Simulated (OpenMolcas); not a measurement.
# Re⁴⁺ among point charges: CASSCF and CASPT2 levels and susceptibility, part 2 of 2

Aim: the splitting of the states of Re⁴⁺ in the field of 5 point charges, its lowest levels with spin-orbit coupling and its magnetic susceptibility.

OpenMolcas 26.06; ANO-RCC-VDZP, DKH2, active space 3 electrons in 5 orbitals (5d), orbitals: per spin and parity. Surroundings: 5 point charges of -1 e arranged as a trigonal bipyramid (D3h), 2.02 Å from the ion, with the axial distance 2.121 Å.

### 5 State interaction with spin-orbit coupling

a.inp reads:

```
&RASSI
NrOfJobIphs=2 10 40
1 2 3 4 5 6 7 8 9 10
1 2 3 4 5 6 7 8 9 10 11 12 13 14 15 16 17 18 19 20 21 22 23 24 25 26 27
28 29 30 31 32 33 34 35 36 37 38 39 40
IphNames
JOB001
JOB002
EJob
SpinOrbit
DIPRint=1.0
SOCoupling=1000.0
Subsets=2
Property=9
'ANGMOM' 1 'ANGMOM' 2 'ANGMOM' 3 'MLTPL  1' 1 'MLTPL  1' 2 'MLTPL  1' 3
'AMFI' 1 'AMFI' 2 'AMFI' 3
SOProperty=3
'ANGMOM' 1 'ANGMOM' 2 'ANGMOM' 3
```

Output:

```text
SPIN-FREE ENERGIES:
  (Shifted by EMIN (a.u.) =     -16678.5002134110)

 SF State       Relative EMIN(au)   Rel lowest level(eV)    D:o, cm**(-1)      L_eff

     1             0.0000000000        0.0000000000              0.0000         3.0
     2             0.0000000062        0.0000001680              0.0014         3.0
     3             0.0148655833        0.4045131279           3262.6184         3.0
     4             0.0148655847        0.4045131667           3262.6187         3.0
     5             0.0244078423        0.6641712256           5356.9022         3.0
     6             0.0244692356        0.6658418217           5370.3765         3.0
     7             0.0269674781        0.7338224636           5918.6773         3.0
    11             0.0659075704        1.7934363545          14465.0397         4.2
    12             0.0659075704        1.7934363545          14465.0397         4.2
    13             0.0674182378        1.8345437085          14796.5929         4.0
    14             0.0674182378        1.8345437085          14796.5929         4.0
    15             0.0677191472        1.8427318717          14862.6349         3.9
    16             0.0677191526        1.8427320170          14862.6360         3.9
    17             0.0690330943        1.8784861923          15151.0129         3.8
     8             0.0706824757        1.9233681467          15513.0103         1.1
     9             0.0706824782        1.9233682143          15513.0108         1.1
    18             0.0775896979        2.1113232387          17028.9703         4.0
    10             0.0778609046        2.1187031491          17088.4933         1.0
    19             0.0779030932        2.1198511597          17097.7527         4.0
    20             0.0831317325        2.2621296820          18245.3063         3.3
    21             0.0845207318        2.2999262784          18550.1565         5.0
    22             0.0845207318        2.2999262784          18550.1565         5.0
    23             0.0901518115        2.4531557630          19786.0356         4.1
    24             0.0901518146        2.4531558475          19786.0363         4.1
    25             0.0920560989        2.5049740644          20203.9784         1.6
    26             0.0920561001        2.5049740958          20203.9786         1.6
    27             0.0950157594        2.5855105297          20853.5488         4.0
    28             0.0950157603        2.5855105520          20853.5490         4.0
    29             0.1006053630        2.7376113902          22080.3250         4.9
    30             0.1007914286        2.7426744940          22121.1616         4.9
    31             0.1042189687        2.8359426106          22873.4197         4.8
    32             0.1042189687        2.8359426106          22873.4197         4.8
    33             0.1044560575        2.8423941262          22925.4547         3.7
    34             0.1084339085        2.9506369672          23798.4921         2.3
    35             0.1104835675        3.0064110300          24248.3403         3.3
    36             0.1104835696        3.0064110857          24248.3407         3.3
    37             0.1216298211        3.3097160406          26694.6601         3.5
    38             0.1216298248        3.3097161423          26694.6610         3.5
    39             0.1490754306        4.0565491223          32718.2752         3.0
    40             0.1490754316        4.0565491493          32718.2754         3.0
Eigenvalues of complex Hamiltonian:
   -----------------------------------
  (Shifted by EMIN (a.u.) =     -16678.5002134110)

 SO State       Relative EMIN(au)   Rel lowest level(eV)    D:o, cm**(-1)     J-value

     1            -0.0410338777        0.0000000000              0.0000         1.6
     2            -0.0410338777        0.0000000000              0.0000         1.6
     3            -0.0382228633        0.0764915975            616.9463         1.1
     4            -0.0382228633        0.0764915975            616.9463         1.1
     5            -0.0165670890        0.6657752374           5369.8394         1.5
     6            -0.0165670890        0.6657752374           5369.8394         1.5
     7            -0.0146837264        0.7170241436           5783.1897         2.4
     8            -0.0146837264        0.7170241436           5783.1897         2.4
     9            -0.0077358579        0.9060852766           7308.0706         2.1
    10            -0.0077358579        0.9060852766           7308.0706         2.1
    11             0.0037780626        1.2193950151           9835.0841         1.9
    12             0.0037780626        1.2193950151           9835.0841         1.9
    13             0.0061742689        1.2845991106          10360.9906         3.4
    14             0.0061742689        1.2845991106          10360.9906         3.4
    15             0.0096427962        1.3789825472          11122.2443         3.2
    16             0.0096427962        1.3789825472          11122.2443         3.2
    17             0.0122033868        1.4486597667          11684.2290         2.6
    18             0.0122033868        1.4486597667          11684.2290         2.6
    19             0.0214535730        1.7003701543          13714.4102         3.7
    20             0.0214535730        1.7003701543          13714.4102         3.7
    21             0.0218619839        1.7114835824          13804.0460         3.6
    22             0.0218619839        1.7114835824          13804.0460         3.6
    23             0.0225758345        1.7309084457          13960.7181         2.7
    24             0.0225758345        1.7309084457          13960.7181         2.7
    25             0.0279843526        1.8780817220          15147.7506         3.7
    26             0.0279843526        1.8780817220          15147.7506         3.7
    27             0.0291592128        1.9100512962          15405.6027         1.7
    28             0.0291592128        1.9100512962          15405.6027         1.7
    29             0.0334274422        2.0261957344          16342.3707         2.5
    30             0.0334274422        2.0261957344          16342.3707         2.5
    31             0.0383761997        2.1608582873          17428.4975         2.3
    32             0.0383761997        2.1608582873          17428.4975         2.3
    33             0.0425383806        2.2741169984          18341.9906         1.6
    34             0.0425383806        2.2741169984          18341.9906         1.6
    35             0.0567529490        2.6609151108          21461.7277         2.2
    36             0.0567529490        2.6609151108          21461.7277         2.2
    37             0.0589496466        2.7206902960          21943.8471         3.6
    38             0.0589496466        2.7206902960          21943.8471         3.6
    39             0.0597784307        2.7432426622          22125.7442         3.3
    40             0.0597784307        2.7432426622          22125.7442         3.3
    41             0.0608148321        2.7714445804          22353.2080         3.4
Weights of the five most important spin-orbit-free states for each spin-orbit state.

 SO State  Total energy (au)           Spin-free states, spin, and weights
 -------------------------------------------------------------------------------------------------------
    1        -0.041034       1 1.5  0.2608    2 1.5  0.2608    3 1.5  0.1391    4 1.5  0.1391    7 1.5  0.0776
    2        -0.041034       1 1.5  0.2608    2 1.5  0.2608    3 1.5  0.1391    4 1.5  0.1391    7 1.5  0.0776
    3        -0.038223       1 1.5  0.2372    2 1.5  0.2372    5 1.5  0.1308    6 1.5  0.1305    4 1.5  0.0567
    4        -0.038223       1 1.5  0.2372    2 1.5  0.2372    5 1.5  0.1308    6 1.5  0.1305    4 1.5  0.0567
    5        -0.016567       2 1.5  0.3137    1 1.5  0.3137    5 1.5  0.1080    6 1.5  0.1076    3 1.5  0.0543
    6        -0.016567       2 1.5  0.3137    1 1.5  0.3137    5 1.5  0.1080    6 1.5  0.1076    3 1.5  0.0543
    7        -0.014684       4 1.5  0.2339    3 1.5  0.2339    7 1.5  0.2051    1 1.5  0.1319    2 1.5  0.1319
    8        -0.014684       4 1.5  0.2339    3 1.5  0.2339    7 1.5  0.2051    1 1.5  0.1319    2 1.5  0.1319
    9        -0.007736       5 1.5  0.2341    6 1.5  0.2334    4 1.5  0.1528    3 1.5  0.1528    7 1.5  0.1136
   10        -0.007736       5 1.5  0.2341    6 1.5  0.2334    4 1.5  0.1528    3 1.5  0.1528    7 1.5  0.1136
   11         0.003778       2 1.5  0.3628    1 1.5  0.3628    6 1.5  0.0846    5 1.5  0.0843   18 0.5  0.0352
   12         0.003778       2 1.5  0.3628    1 1.5  0.3628    6 1.5  0.0846    5 1.5  0.0843   18 0.5  0.0352
```

These steps: 9.3 s of run time, 1 thread, shared host.

States without spin-orbit coupling:

```csv
state,degeneracy,E (cm-1),free-ion L (%)
4E,2,0,F (100)
4E,2,3263,F (97)
4A1,1,5357,F (100)
4A2,1,5370,F (100)
4A2,1,5919,F (99)
2E,2,14465,G (81)
2E,2,14797,G (71)
2E,2,14863,G (80)
2A1,1,15151,G (87)
4E,2,15513,P (97)
2A2,1,17029,G (93)
4A2,1,17088,P (99)
2A1,1,17098,G (93)
2A2,1,18245,P (54)
2E,2,18550,H (100)
2E,2,19786,H (61)
2E,2,20204,P (62)
2E,2,20854,H (43)
2A1,1,22080,H (94)
2A2,1,22121,H (94)
2E,2,22873,H (81)
2A2,1,22925,H (56)
2A1,1,23798,D (87)
2E,2,24248,D (43)
```

With spin-orbit coupling:

```tsv
E (cm-1)	Degeneracy	Label	2S+1	g
0.0	2	E1/2	4	0.70 1.06 1.06
616.9	2	E3/2	4	0.00 0.00 1.86
5370	2	E1/2	4	0.00 0.00 5.76
5783	2	E1/2	4	1.76 3.37 3.37
7308	2	E3/2	4	0.00 0.00 2.17
9835	2	E1/2	4	0.01 0.01 9.38
10361	2	E1/2	4	1.23 4.78 4.78
11122	2	E3/2	4	0.00 0.00 3.27
11684	2	E1/2	4	0.01 0.01 5.79
13714	2	E1/2	4	0.26 0.26 5.89
13804	2	E3/2	4	0.00 0.00 4.17
13961	2	E1/2	4	0.26 0.26 7.60
15148	2	E1/2	4	1.64 3.31 3.31
15406	2	E3/2	4	0.00 0.00 10.83
16342	2	E1/2	4	0.16 0.16 2.00
17428	2	E3/2	4	0.00 0.00 4.15
18342	2	E1/2	4	1.20 2.04 2.04
21462	2	E1/2	2	0.02 0.02 6.68
21944	2	E3/2	2	0.00 0.00 3.68
22126	2	E1/2	2	0.07 0.07 5.86
22353	2	E1/2	2	1.40 2.49 2.49
23351	2	E3/2	2	0.00 0.00 9.41
23721	2	E3/2	2	0.00 0.00 2.91
23951	2	E1/2	2	0.13 0.13 7.57
```

The table of states holds 24 of 33 computed; the rest, higher up, is left out. Labels of spin-orbit levels are those of the rotation subgroup (D3 for D3h). Principal g values are given for doublets only; a zero marks a field direction without first-order Zeeman splitting.

Powder χT (cm³ K/mol): 0.09 at 2 K, 0.09 at 5 K, 0.09 at 10 K, 0.09 at 20 K, 0.09 at 50 K, 0.09 at 100 K, 0.10 at 150 K, 0.10 at 200 K, 0.11 at 250 K, 0.11 at 300 K.

Orbitals of the lowest block (energies include the constant potential of the surroundings):

```csv
shell,space,energy (hartree),mean occupation,⟨r²⟩ (bohr²)
1s,inactive,-2643.2583,2.000,0.000416
2s,inactive,-464.1655,2.000,0.00679
2p,inactive,-406.8135,6.000,0.00563
3s,inactive,-110.0761,2.000,0.0443
3p,inactive,-92.7492,6.000,0.0450
3d,inactive,-72.2445,10.000,0.0377
4s,inactive,-24.4822,2.000,0.220
4p,inactive,-18.6650,6.000,0.248
4d,inactive,-11.0558,10.000,0.290
4f,inactive,-2.5843,14.000,0.403
5s,inactive,-4.0451,2.000,1.23
5p,inactive,-2.4333,6.000,1.60
5d,RAS2,,3.000,3.03
```

### 6 CASPT2: IPEA 0.25, imaginary shift 0.1 (closed shells correlated: 4f 5s 5p)

a.inp reads:

```
>>> COPY JOB001 $Project.JobIph
&CASPT2
Multistate=10 1 2 3 4 5 6 7 8 9 10
NoMult
Frozen=23
IPEA=0.25
Imaginary=0.1
MaxIter=60
WThr=0.0 0.3 0.05
PrWF=0.5
NoMix
>>> COPY JOB002 $Project.JobIph
&CASPT2
Multistate=40 1 2 3 4 5 6 7 8 9 10 11 12 13 14 15 16 17 18 19 20 21 22
23 24 25 26 27 28 29 30 31 32 33 34 35 36 37 38 39 40
NoMult
Frozen=23
IPEA=0.25
Imaginary=0.1
MaxIter=60
WThr=0.0 0.3 0.05
PrWF=0.5
NoMix
```

On the command line:

```bash
$ OMP_NUM_THREADS=1 MOLCAS_MEM=1689 MOLCAS_PROJECT=a pymolcas a.inp > a.log
```

Output:

```text
Orbital specifications:
      -----------------------

      Symmetry species                           1
                                                 a
      Frozen orbitals                           23
      Inactive orbitals                         11
      Active orbitals                            5
      Secondary orbitals                        29
      Deleted orbitals                           0
      Number of basis functions                 68
Type of calculation                        SS-CASPT2
      Fock operator                              state-specific
      IPEA shift                                 0.25
      Real shift                                 0.00
      Imaginary shift                            0.10
      The input orbitals will be transformed to quasi-canonical
Reference energy:      -16678.5002134110
      E2 (Non-variational):      -0.7332395722
      Shift correction:          -0.0000964740
      E2 (Variational):          -0.7333360462
      Total energy:          -16679.2335494572
      Residual norm:              0.0000000374
      Reference weight:           0.93227
      Contributions to the CASPT2 correlation energy
      Active & Virtual Only:         -0.0089692977
      One Inactive Excited:          -0.1213101796
      Two Inactive Excited:          -0.6029600950
Reference energy:      -16678.5002134048
      E2 (Non-variational):      -0.7327055104
      Shift correction:          -0.0000956236
      E2 (Variational):          -0.7328011340
      Total energy:          -16679.2330145389
      Residual norm:              0.0000000341
      Reference weight:           0.93247
      Contributions to the CASPT2 correlation energy
      Active & Virtual Only:         -0.0088418841
      One Inactive Excited:          -0.1209228111
      Two Inactive Excited:          -0.6029408153
::    CASPT2 Root  1     Total energy: -16679.23354946
::    CASPT2 Root  2     Total energy: -16679.23301454
::    CASPT2 Root  3     Total energy: -16679.21979414
::    CASPT2 Root  4     Total energy: -16679.21979447
::    CASPT2 Root  5     Total energy: -16679.21045280
::    CASPT2 Root  6     Total energy: -16679.21041069
::    CASPT2 Root  7     Total energy: -16679.20738664
::    CASPT2 Root  8     Total energy: -16679.17056840
::    CASPT2 Root  9     Total energy: -16679.17056894
::    CASPT2 Root 10     Total energy: -16679.16320148
Orbital specifications:
      -----------------------

      Symmetry species                           1
                                                 a
      Frozen orbitals                           23
      Inactive orbitals                         11
      Active orbitals                            5
      Secondary orbitals                        29
      Deleted orbitals                           0
      Number of basis functions                 68
Type of calculation                        SS-CASPT2
      Fock operator                              state-specific
      IPEA shift                                 0.25
      Real shift                                 0.00
      Imaginary shift                            0.10
      The input orbitals will be transformed to quasi-canonical
Reference energy:      -16678.4343058406
      E2 (Non-variational):      -0.7381213338
      Shift correction:          -0.0001269182
      E2 (Variational):          -0.7382482519
      Total energy:          -16679.1725540926
      Residual norm:              0.0000001073
      Reference weight:           0.92981
      Contributions to the CASPT2 correlation energy
      Active & Virtual Only:         -0.0119951532
      One Inactive Excited:          -0.1215723391
      Two Inactive Excited:          -0.6045538414
Reference energy:      -16678.4343058406
      E2 (Non-variational):      -0.7381268949
      Shift correction:          -0.0001256388
      E2 (Variational):          -0.7382525337
      Total energy:          -16679.1725583744
      Residual norm:              0.0000001031
      Reference weight:           0.92985
      Contributions to the CASPT2 correlation energy
      Active & Virtual Only:         -0.0119788479
      One Inactive Excited:          -0.1215874157
      Two Inactive Excited:          -0.6045606314
::    CASPT2 Root  1     Total energy: -16679.17255409
::    CASPT2 Root  2     Total energy: -16679.17255837
::    CASPT2 Root  3     Total energy: -16679.17095627
::    CASPT2 Root  4     Total energy: -16679.17095040
::    CASPT2 Root  5     Total energy: -16679.17091464
::    CASPT2 Root  6     Total energy: -16679.17092241
::    CASPT2 Root  7     Total energy: -16679.17104388
::    CASPT2 Root  8     Total energy: -16679.16205530
::    CASPT2 Root  9     Total energy: -16679.16183967
::    CASPT2 Root 10     Total energy: -16679.16028424
::    CASPT2 Root 11     Total energy: -16679.15283911
::    CASPT2 Root 12     Total energy: -16679.15283926
::    CASPT2 Root 13     Total energy: -16679.15027334
::    CASPT2 Root 14     Total energy: -16679.15046239
::    CASPT2 Root 15     Total energy: -16679.15540803
::    CASPT2 Root 16     Total energy: -16679.15540781
::    CASPT2 Root 17     Total energy: -16679.14606321
::    CASPT2 Root 18     Total energy: -16679.14605879
::    CASPT2 Root 19     Total energy: -16679.13690586
::    CASPT2 Root 20     Total energy: -16679.13677303
::    CASPT2 Root 21     Total energy: -16679.13250557
::    CASPT2 Root 22     Total energy: -16679.13246575
::    CASPT2 Root 23     Total energy: -16679.13757260
::    CASPT2 Root 24     Total energy: -16679.13608201
::    CASPT2 Root 25     Total energy: -16679.13145188
::    CASPT2 Root 26     Total energy: -16679.13145378
::    CASPT2 Root 27     Total energy: -16679.11705371
::    CASPT2 Root 28     Total energy: -16679.11709333
::    CASPT2 Root 29     Total energy: -16679.09850437
::    CASPT2 Root 30     Total energy: -16679.09833914
```

Time for this run: 12 s (1 thread, shared host).

SS-CASPT2: lowest energy less the reference's lowest, -0.7331 hartree; reference weights 0.920 to 0.932.

States without spin-orbit coupling:

```csv
state,degeneracy,E (cm-1),free-ion L (%)
4E,2,0,F (100)
4E,2,2960,F (97)
4A1,1,5010,F (100)
4A2,1,5020,F (100)
4A2,1,5683,F (99)
2E,2,13328,G (81)
2A1,1,13660,G (87)
2E,2,13680,G (71)
2E,2,13687,G (80)
4E,2,13764,P (97)
4A2,1,15381,P (99)
2A2,1,15632,G (93)
2A1,1,15680,G (93)
2A2,1,16021,P (54)
2E,2,17091,P (62)
2E,2,17655,H (100)
2E,2,18198,H (61)
2E,2,19143,H (43)
2A2,1,21006,H (56)
2A1,1,21152,H (94)
2A2,1,21181,H (94)
2A1,1,21333,D (87)
2E,2,22122,H (81)
2E,2,22349,D (43)
```

With spin-orbit coupling:

```tsv
E (cm-1)	Degeneracy	Label	2S+1	g
0	2	E1/2	4	0.57 1.10 1.10
710	2	E3/2	4	0.00 0.00 1.85
5630	2	E1/2	4	0.00 0.00 5.74
5900	2	E1/2	4	1.67 3.38 3.38
7330	2	E3/2	4	0.00 0.00 2.27
10060	2	E1/2	4	0.01 0.01 9.31
10360	2	E1/2	4	1.19 4.71 4.71
11250	2	E3/2	4	0.00 0.00 3.24
11650	2	E1/2	4	0.01 0.01 5.84
13390	2	E3/2	4	0.00 0.00 4.03
13640	2	E1/2	4	0.95 0.95 5.63
13700	2	E1/2	4	0.95 0.95 7.38
14250	2	E1/2	4	0.77 0.77 1.65
15180	2	E3/2	4	0.00 0.00 10.73
15480	2	E1/2	4	1.81 3.63 3.63
16280	2	E3/2	4	0.00 0.00 4.16
16820	2	E1/2	4	1.34 2.25 2.25
21010	2	E1/2	2	0.00 0.00 6.74
21440	2	E3/2	2	0.00 0.00 3.71
21510	2	E1/2	2	0.04 0.04 5.93
21520	2	E1/2	2	1.37 2.64 2.64
22840	2	E3/2	2	0.00 0.00 2.98
23080	2	E3/2	2	0.00 0.00 9.48
23420	2	E1/2	2	0.28 0.28 1.51
```

Powder χT (cm³ K/mol): 0.09 at 2 K, 0.09 at 5 K, 0.09 at 10 K, 0.09 at 20 K, 0.09 at 50 K, 0.09 at 100 K, 0.10 at 150 K, 0.10 at 200 K, 0.11 at 250 K, 0.11 at 300 K.

### 7 The methods side by side

A. CASSCF
B. SS-CASPT2, IPEA 0.25, imaginary shift 0.1 (closed shells correlated: 4f 5s 5p)

```csv
method,ground state,first state of that spin (cm-1),first gap with spin-orbit (cm-1),χT at 300 K
A,4E,4E 3263,616.9,0.11
B,4E,4E 2960,708.9,0.11
```

### 8 What came out

The summary covers parts 1 to 2.

| quantity | value |
| --- | --- |
| method | SS-CASPT2, IPEA 0.25, imaginary shift 0.1 (closed shells correlated: 4f 5s 5p) |
| spin-free ground state | 4E, 2-fold in its orbital part |
| first state of the same spin within the active space | 4E at 2960 cm⁻¹ |
| lowest level | 2-fold E1/2, g = 0.57, 1.10, 1.10 |
| next level | 708.9 cm⁻¹ |
| χT at 300 K | 0.11 cm³ K/mol |
| effective moment at 300 K | 0.95 μB |

Cost by method:

```csv
method,time of its own steps,time with the reference
A. CASSCF,9.3 s,9.3 s
"B. SS-CASPT2, IPEA 0.25, imaginary shift 0.1, +4f 5s 5p",12 s,22 s
```

Times are of one thread on a shared host.

What this shows: The spin-free ground state (4E) comes to 100 % from free-ion F terms and keeps the highest spin of the shell. χT at 300 K is 0.11, against 1.88 cm³ K/mol for the spin alone, so spin-orbit coupling lowers it. CASPT2 does not keep the components of a term degenerate, and the means are used. The field of point charges can differ much from that of real complexes. Point charges carry no covalency, so the field is a model and not that of real ligands.

Cost: of two timed runs behind this, the shorter took 9.3 s of wall time and the longer 12 s, on one thread (processor not recorded).
